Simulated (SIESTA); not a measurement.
# Ag3P under changes of volume

One of the cells (17.828 Å³/atom); the others are scaled copies at fixed shape and fractional positions:

```
Ag P
1.0
    -2.05431    2.05431    4.22450
     2.05431   -2.05431    4.22450
     2.05431    2.05431   -4.22450
Ag P
3 1
Direct
  0.50000 0.50000 0.00000
  0.25000 0.75000 0.50000
  0.75000 0.25000 0.50000
  0.00000 0.00000 0.00000
```

The cell comes from a database or a generator and needn't be the stable form of this composition.

- Program: SIESTA 5.4.2
- Functional: PBE
- Potentials or basis: PseudoDojo 0.4 standard (PBE files)
- Basis: DZP (energy shift 0.003 Ry; two zetas on semicore shells)
- Grid cutoff: 800 Ry
- Energy shift: 0.003 Ry
- k mesh: 9 × 9 × 9
- Occupations: fermi-dirac, width 0.05 eV
- Spin: no spin polarisation

```tsv
volume (Å³/atom)	energy over the lowest point (meV/atom)	pressure (GPa)
16.430	18.30	6.8
16.779	6.46	4.1
17.129	0.00	1.9
17.828	0.67	-2.0
18.178	?	?
18.527	16.41	-5.0
```

What does the run at 18.178 Å³/atom give?

Energy over the lowest point 6.85 meV/atom; pressure -3.6 GPa.

Worked out: A Birch-Murnaghan fit of order 3 (a polynomial in V^(-2/3)) to the other rows has its minimum at 17.44 Å³/atom with B0 = V·E''(V) = 97 GPa and B' = 4.9 at fixed shape and positions, which overstates the stiffness. It gives 6.89 meV/atom at 18.178 Å³/atom, against the run's 6.85, and -dE/dV = -3.6 GPa, against -3.6.

Energies are extrapolated to zero smearing.

Caveats: short orbitals over semicore shells can move pressures by several GPa; the basis of atomic orbitals isn't converged, which shifts pressures, moduli and gaps.

Cost: 6 timed runs behind this (PBE single point; inputs of 4 atoms) took 99 s to 2.1 min of wall time each (median 1.7 min), on one thread of Arm Neoverse V1. Launch command of the longest: `siesta < Ag3P.fdf > Ag3P.out 2>&1`. The hosts were shared, so the times are rough.
